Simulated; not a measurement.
# ZrSe3: where the electrons are, part 4 of 4

For ZrSe3 at its listed geometry, this session asks how the density differs from that of free atoms, which states sit where, where a hole goes, where an added electron goes, how the density follows a moved atom, how compression changes the bonding charge and how the functional moves the density.

DFT PBE, scalar-relativistic, plane waves, PAW. The steps go on from the part before.

## Step 9: The same cell with r2SCAN

Contents of input.yaml:

```yaml
crystal:
  lattice:
    - [5.4109, 0.0, 0.0]
    - [0.0, 3.7488, 0.0]
    - [-1.2294209091, 0.0, 9.3636349901]
  atoms:
    - { symbol: Zr, position: [0.285, 0.25, 0.656] }
    - { symbol: Zr, position: [0.715, 0.75, 0.344] }
    - { symbol: Se, position: [0.762, 0.25, 0.554] }
    - { symbol: Se, position: [0.238, 0.75, 0.446] }
    - { symbol: Se, position: [0.456, 0.25, 0.174] }
    - { symbol: Se, position: [0.544, 0.75, 0.826] }
    - { symbol: Se, position: [0.888, 0.25, 0.169] }
    - { symbol: Se, position: [0.112, 0.75, 0.831] }
basis:
  ecutwfc: 500
  fft_grid_basis: typed
kpoints:
  mp_grid: { grid: [6, 8, 4] }
hamiltonian:
  xc: r2scan
  pseudopotentials: { kind: paw }
scf:
  occupations: { method: gaussian, width: 0.05 }
output:
  forces: true
  stress: true
  eigenvalues: true
  bader: true
  write_density: true
  volumetric_format: npy
```

Run with:

```console
$ dft run input.yaml --threads 2 --pin off --max-ram 4096MiB --backend cpu --events-out ev --progress --plain --runs-dir out
```

The program printed:

```text
Warning: RAYON_NUM_THREADS=2 ignored (pool sized by the plan → 2); use --threads N
Engine: dft, aarch64-unknown-linux-gnu
Pseudopotentials: kind: paw
Pseudopotential: Zr, paw, valence charge 12, recommended cutoff 500 eV (meta_gga), Zr.paw
Pseudopotential: Se, paw, valence charge 16, recommended cutoff 500 eV (meta_gga), Se.paw
Functional definition: r2SCAN
  parameter k0 = 0.174
  parameter k1 = 0.065
  parameter a1 = 4.9479
  exchange = r2scan_x(k0 = k0, k1 = k1, a1 = a1)
  correlation = r2scan_c
Crystal: 8 atoms, lattice volume = 189.936 Å³
Basis set: ecut = 500 eV, 4769 PW (Γ), exchange–correlation on 160×120×288 points (64 copies of the dense FFT grid, shifted against one another)
Bands: 72, of which v1, the nominal top of the filled ones, is band 60 counted from 1 (59 counted from 0)
Symmetry: 4 space group operations
Space group: P21/m (ITA 11), of the structure as read, at distance tolerance 5.7e-5 Å
k-points: 70 of 192
Non-local potential: Zr, projectors of the file, l = 0: 3, l = 1: 2, l = 2: 2, l = 3: 2
Non-local potential: Se, projectors of the file, l = 0: 2, l = 1: 2, l = 2: 3, l = 3: 1
PAW form: soft (Blöchl's): semilocal exchange-correlation on the pseudo side does not see the compensation charge
PAW frozen core: Zr, regenerated for the run's functional (the file was generated under x = pbe(κ = 0.804, μ = 0.2195149727645171), c = pbe(β = 0.06672455060314922))
PAW frozen core: Se, regenerated for the run's functional (the file was generated under x = pbe(κ = 0.804, μ = 0.2195149727645171), c = pbe(β = 0.06672455060314922))
PAW one-centre angular grid: Zr, 590 points (default); XC on 160 Gauss nodes
PAW one-centre angular grid: Se, 590 points (default); XC on 160 Gauss nodes
Initial density: superposition of atomic densities (neutral atoms: chi_scale 0, normalization atom), corrected by the library's trained network
Initial wavefunctions: pseudopotential atomic-orbital guess
Functional: x = r2scan, c = r2scan; τ floored in thin density (d = 2e-4 eV/Å³)
SCF iter   1: F=—  HF=-41268.558587 eV  |F-HF|=—  |Δ(HF+E_count)|=         —  Δρ=9.42e-3  dr2=3.42e-1  dr2_τ=5.04e-2  ethr=1.77e-3  ⟨swp⟩=5.5  Hψ=17205  notcnv=0  defer=128
preconditioner: auto → Resta (q_TF=auto, 2.527 Å⁻¹)  ε∞=4.7  [insulator: Δε(μ)=0.680 eV  Ē_g=9.246 eV  σ=0.050 eV  W_gap=1.00  n_scr=52 (ndim 8)  ℏωp=17.9 eV  f_vac=0.062  D(μ)=0.00/eV (n_scr^D=0)  ε∞_Penn≈4.7]
SCF iter   2: F=—  HF=-41268.638473 eV  |F-HF|=—  |Δ(HF+E_count)|=   7.99e-2  Δρ=3.81e-3  dr2=2.52e-2  dr2_τ=7.01e-3  ethr=2.85e-4  ⟨swp⟩=2.9  Hψ=8045  notcnv=0  defer=349
SCF iter   3: F=—  HF=-41268.644568 eV  |F-HF|=—  |Δ(HF+E_count)|=   6.09e-3  Δρ=1.84e-3  dr2=4.30e-3  dr2_τ=2.01e-4  ethr=2.10e-5  ⟨swp⟩=2.0  Hψ=9326  notcnv=0  defer=139
automatic band count: iteration 3 solves 69 bands in place of 72: the levels show a gap, and the empty bands left out lie too high to hold charge; the band table lists the bands solved (type scf.n_extra_bands for more)
SCF iter   4: F=—  HF=-41268.646814 eV  |F-HF|=—  |Δ(HF+E_count)|=   2.25e-3  Δρ=4.55e-4  dr2=2.66e-4  dr2_τ=2.19e-5  ethr=3.58e-6  ⟨swp⟩=2.0  Hψ=6237  notcnv=0  defer=139
SCF iter   5: F=—  HF=-41268.646987 eV  |F-HF|=—  |Δ(HF+E_count)|=   1.73e-4  Δρ=1.13e-4  dr2=2.42e-5  dr2_τ=9.16e-7  ethr=2.22e-7  ⟨swp⟩=2.0  Hψ=8885  notcnv=0  defer=139
SCF iter   6: F=—  HF=-41268.647088 eV  |F-HF|=—  |Δ(HF+E_count)|=   1.01e-4  Δρ=3.56e-5  dr2=2.22e-6  dr2_τ=9.16e-8  ethr=2.02e-8  ⟨swp⟩=2.0  Hψ=8760  notcnv=0  defer=139
SCF iter   7: F=—  HF=-41268.647090 eV  |F-HF|=—  |Δ(HF+E_count)|=   1.81e-6  Δρ=1.08e-5  dr2=4.28e-7  dr2_τ=1.83e-8  ethr=1.85e-9  ⟨swp⟩=2.0  Hψ=8753  notcnv=0  defer=139
SCF iter   8: F=-41268.647090 eV  HF=-41268.647090 eV  |F-HF|=1.61e-8  |Δ(HF+E_count)|=   6.75e-8  Δρ=4.47e-6  dr2=4.58e-8  dr2_τ=1.59e-9  ethr=8.33e-11  ⟨swp⟩=8.0  Hψ=19385  notcnv=0
SCF 1 converged in 8 iterations: F = -41268.647090 eV  dr2 = 4.58e-8
SCF converged after 8 iterations
Free energy (F): -41268.647090 eV
Harris-Foulkes:  -41268.647090 eV  (|F-HF|=1.61e-8)
Internal energy: -41268.647090 eV  (E = F + TS)
E sigma→0 (E₀):  -41268.647090 eV
Fermi energy:    9.633396 eV
--- Per-component energies (eV) ---
  E_band       = -2554.841903
  E_kinetic    = 1381.320462
  E_local      = -16411.886220  (includes V_loc(G=0)·N_el)
  E_nonlocal   = -3415.391480
  E_hartree    = 7907.969679
  E_xc         = -905.688028
  E_vxc        = -1061.755280  (∫ρ·V_xc dr)
  E_paw        = -17490.641523  (= ΣΔE_a)
  E_vpaw       = 1081.426994  (= ΣTr[D̂ρ^β])
  E_aug_tail   = -0.001235  (compensation charges beyond the density's cutoff)
  E_vtau       = 55.503788  (kinetic-family band-sum trace: ∫τ·v_τ [+ j·A + Jᵃ·Aᵃ] dr)
  E_ewald      = -12323.410640
  E_core_change = -10.918105  (= ΣΔE_core)
  E_smearing   = -0.000000  (= −TS)
  E_closure    = 0.000000  (closes the sum)
  Σ components = -41268.647090   (vs F -41268.647090, Δ=0.00e0)
--- Forces (eV/Å), atoms counted from 1 ---
  atom   1  Zr     0.00586494    -0.00000000     0.04424050
  atom   2  Zr    -0.00586494     0.00000000    -0.04424050
  atom   3  Se     0.03682538    -0.00000000     0.11505648
  atom   4  Se    -0.03682538     0.00000000    -0.11505648
  atom   5  Se    -0.03673507     0.00000000    -0.09700243
  atom   6  Se     0.03673507    -0.00000000     0.09700243
  atom   7  Se     0.04957819     0.00000000    -0.11584565
  atom   8  Se    -0.04957819    -0.00000000     0.11584565
  max |Σ_I F_I| component: 1.39e-17 eV/Å
--- Stress (GPa, compression-positive) ---
        2.173121      -0.000000      -0.042178
       -0.000000       2.302704      -0.000000
       -0.042178      -0.000000       2.519658
  P = ⅓ Tr σ = 2.3318 GPa (23.318 kbar)
--- Band table (eV; the first three rows and the last of 70) ---
  k-point 0: bands = ["-41.4282", "-41.4272", "-39.2809", "-39.2809", "-39.1819", "-39.1819", "-39.1777", "-39.1777", "-39.1707", "-39.1706", "-39.1424", "-39.1424", "-39.1322", "-39.1321", "-38.9687", "-38.9685", "-38.9644", "-38.9644", "-38.9513", "-38.9513", "-38.9474", "-38.9474", "-38.2197", "-38.2185", "-38.2155", "-38.2153", "-38.2072", "-38.2070", "-38.2053", "-38.2025", "-38.1990", "-38.1985", "-18.8506", "-18.8211", "-18.7407", "-18.7340", "-18.6862", "-18.6682", "-6.0960", "-5.7632", "-4.0007", "-2.9296", "-2.0359", "-2.0130", "3.2634", "3.6354", "4.6490", "4.7716", "4.9720", "6.0679", "6.2258", "6.8194", "7.2828", "8.2619", "8.5204", "8.6614", "8.6657", "8.7694", "9.2455", "9.3127", "10.4019", "10.7875", "12.3416", "12.6095", "12.7011", "12.9383", "13.1487", "13.2078", "13.2343"]
  k-point 1: bands = ["-41.4282", "-41.4272", "-39.2809", "-39.2809", "-39.1819", "-39.1819", "-39.1777", "-39.1777", "-39.1707", "-39.1706", "-39.1424", "-39.1424", "-39.1322", "-39.1321", "-38.9687", "-38.9685", "-38.9644", "-38.9644", "-38.9513", "-38.9513", "-38.9474", "-38.9474", "-38.2197", "-38.2185", "-38.2155", "-38.2153", "-38.2072", "-38.2070", "-38.2053", "-38.2025", "-38.1990", "-38.1985", "-18.8506", "-18.8212", "-18.7407", "-18.7340", "-18.6862", "-18.6682", "-6.0576", "-5.8142", "-3.9829", "-2.9295", "-2.0365", "-2.0124", "3.2995", "3.6202", "4.1767", "4.7792", "5.5946", "6.0605", "6.2211", "6.8424", "7.3198", "8.2122", "8.3212", "8.6277", "8.6665", "8.7636", "9.2283", "9.2670", "10.3094", "10.8968", "12.3492", "12.5884", "12.7106", "12.9465", "13.0788", "13.1882", "13.2413"]
  k-point 2: bands = ["-41.4282", "-41.4272", "-39.2809", "-39.2809", "-39.1819", "-39.1819", "-39.1777", "-39.1777", "-39.1707", "-39.1706", "-39.1424", "-39.1424", "-39.1322", "-39.1321", "-38.9687", "-38.9685", "-38.9644", "-38.9644", "-38.9513", "-38.9513", "-38.9474", "-38.9474", "-38.2197", "-38.2185", "-38.2155", "-38.2153", "-38.2072", "-38.2070", "-38.2053", "-38.2025", "-38.1990", "-38.1985", "-18.8505", "-18.8213", "-18.7407", "-18.7340", "-18.6862", "-18.6682", "-5.9891", "-5.8950", "-3.9655", "-2.9294", "-2.0371", "-2.0119", "3.3634", "3.5715", "3.9550", "4.7792", "6.0177", "6.0530", "6.2169", "6.9300", "7.3575", "7.8473", "8.3003", "8.6213", "8.6724", "8.7569", "9.2161", "9.2206", "10.2667", "10.9566", "12.3430", "12.5955", "12.7207", "12.9446", "13.0235", "13.1762", "13.2446"]
  k-point 69: bands = ["-41.4210", "-41.4210", "-39.2758", "-39.2758", "-39.1861", "-39.1861", "-39.1763", "-39.1763", "-39.1702", "-39.1702", "-39.1436", "-39.1436", "-39.1338", "-39.1338", "-38.9679", "-38.9679", "-38.9638", "-38.9638", "-38.9510", "-38.9510", "-38.9468", "-38.9468", "-38.2197", "-38.2197", "-38.2153", "-38.2153", "-38.2065", "-38.2065", "-38.2040", "-38.2040", "-38.1980", "-38.1980", "-18.9047", "-18.9047", "-18.7950", "-18.7950", "-18.6626", "-18.6626", "-5.2818", "-5.2818", "-3.1438", "-3.1438", "-2.7133", "-2.7133", "4.1472", "4.1472", "5.4561", "5.4561", "5.7094", "5.7094", "6.2738", "6.2738", "6.5819", "6.5819", "7.2468", "7.2468", "7.6448", "7.6448", "7.9278", "7.9278", "10.2441", "10.2441", "12.2497", "12.2497", "12.5728", "12.5728", "13.1225", "13.1225", "13.8465"]
--- Bader charges: 8 sites ---
  site symbol  charge [e]  shift [e]
     0     Zr      1.9677     0.0009
     1     Zr      1.9677     0.0009
     2     Se     -1.0385     0.0004
     3     Se     -1.0384     0.0004
     4     Se     -0.4653     0.0003
     5     Se     -0.4654     0.0003
     6     Se     -0.4639     0.0002
     7     Se     -0.4639     0.0002
  estimated error of the sums over rays = 5.0e-4 e
```

Run time: 2.6 min. Hardware: 2 threads of Arm Neoverse N1, shared host; peak memory 1.3 GiB.

Density with r2SCAN less that of the base run, valid outside the PAW spheres.

The difference in a lattice plane of the grid's cell (edges 5.41 and 9.44 Å, at 0.250 of the third edge), which holds Zr and Se.

Ten even steps from ' ' (-75.39 × 10⁻³ e/Å³) to '@' (12.52 × 10⁻³ e/Å³):
```
%%%%%%%%%%%%%%%%%%%%%%%%%%%%
%%%%%%%%%%%%%%%%%%%%%%%%%%%%
%%%%%%%%%%%%%%%%%%%%%%%%%%%%
%%%%%%########%%%%%%%%%%%%%%
%%%%############%%%%%%%%%%%%
%%####%%##%%####%%%%%%%%%%%%
%%##%%**  **%%##%%@@@@@@@@@@
@@%%%%%%%%%%%%%%@@@@%%##@@@@
@@%%##########%%@@@@####%%@@
%%%%########%%%%@@@@%%%%@@@@
%%%%%%%%%%%%%%%%%%@@@@@@@@%%
%%%%%%%%%%%%%%%%%%%%%%%%%%%%
%%%%%%%%%%%%%%%%%%%%##%%%%%%
%%%%%%%%%%%%@@@@@@%%%%%%@@@@
@@%%%%%%%%%%@@@@@@%%%%%%@@@@
##%%%%%%%%####%%##%%%%######
%%%%%%%%%%%%######%%%%##%%##
@@%%%%%%%%@@@@%%%%%%%%%%%%@@
%%%%%%%%%%%%%%%%%%%%%%%%%%@@
%%%%%%%%%%%%%%%%%%%%%%%%%%%%
```
Columns run along the first of these edges and rows up along the second, over one cell in 14 and 20 even steps from the bottom left corner. Atoms in the plane (fractional): Zr at (0.28, 0.66), Se at (0.76, 0.55), Se at (0.46, 0.17), Se at (0.89, 0.17).

*What differs between the two levels of theory?*

r2SCAN has more density at the edge of the Se core regions (up to 0.01 e/Å³) and less at the edge of the Zr core regions (by 0.01 e/Å³).
Bader charges are Zr +1.84 and Se −0.97 to −0.43 e with PBE and Zr +1.97 and Se −1.04 to −0.46 e with r2SCAN.
The gap on the mesh is 0.37 eV with PBE and 0.64 eV with r2SCAN.

## Step 10: What came out

This closing draws on all 4 parts.

| quantity | value |
| --- | --- |
| gap on the mesh | 0.37 eV |
| pressure | 3.1 GPa |
| Bader charges | Zr +1.84, Se -0.97 to -0.43 e |
| the top of the valence band | Se 4p (80 %) and Zr 4d (20 %) |
| the bottom of the conduction band | Se 4p (65 %) and Zr 4d (25 %) |
| stiffness against the shift of Zr1 | 15.4 eV/Å² |
| at 94 % volume | 9.4 GPa, gap 0.37 eV, Bader Zr +1.81, Se -0.96 to -0.43 e |
| with r2SCAN | gap 0.64 eV, 2.3 GPa, 2.6 min against 2.1 min |

In words: Se–Se (2.34 Å): Δρ is +0.06 e/Å³ at the midpoint. Se–Zr (2.72 Å): Δρ is +0.09 e/Å³ at the midpoint. In space (atomic cells sized by Bader volumes, not orbital character) the change of density that the hole brings, screening included, divides as Se about 90 % and Zr about 10 %; this need not match the band edge's orbital character. In space (atomic cells sized by Bader volumes, not orbital character) the change of density that the added electron brings, screening included, divides as Se about 85 % and Zr about 15 %; this need not match the band edge's orbital character. Se–Se goes from 2.34 to 2.30 Å with the volume, and the deformation density at its midpoint stays at +0.06 e/Å³. r2SCAN has more density at the edge of the Se core regions (up to 0.01 e/Å³) and less at the edge of the Zr core regions (by 0.01 e/Å³).

These are semilocal Kohn-Sham gaps, which aren't the measured quantity. Such gaps usually fall short of the measured ones. Counted by bands, a gap of 0.02 eV stays open on the mesh in one run that reads as metallic: the smearing reaches across it.
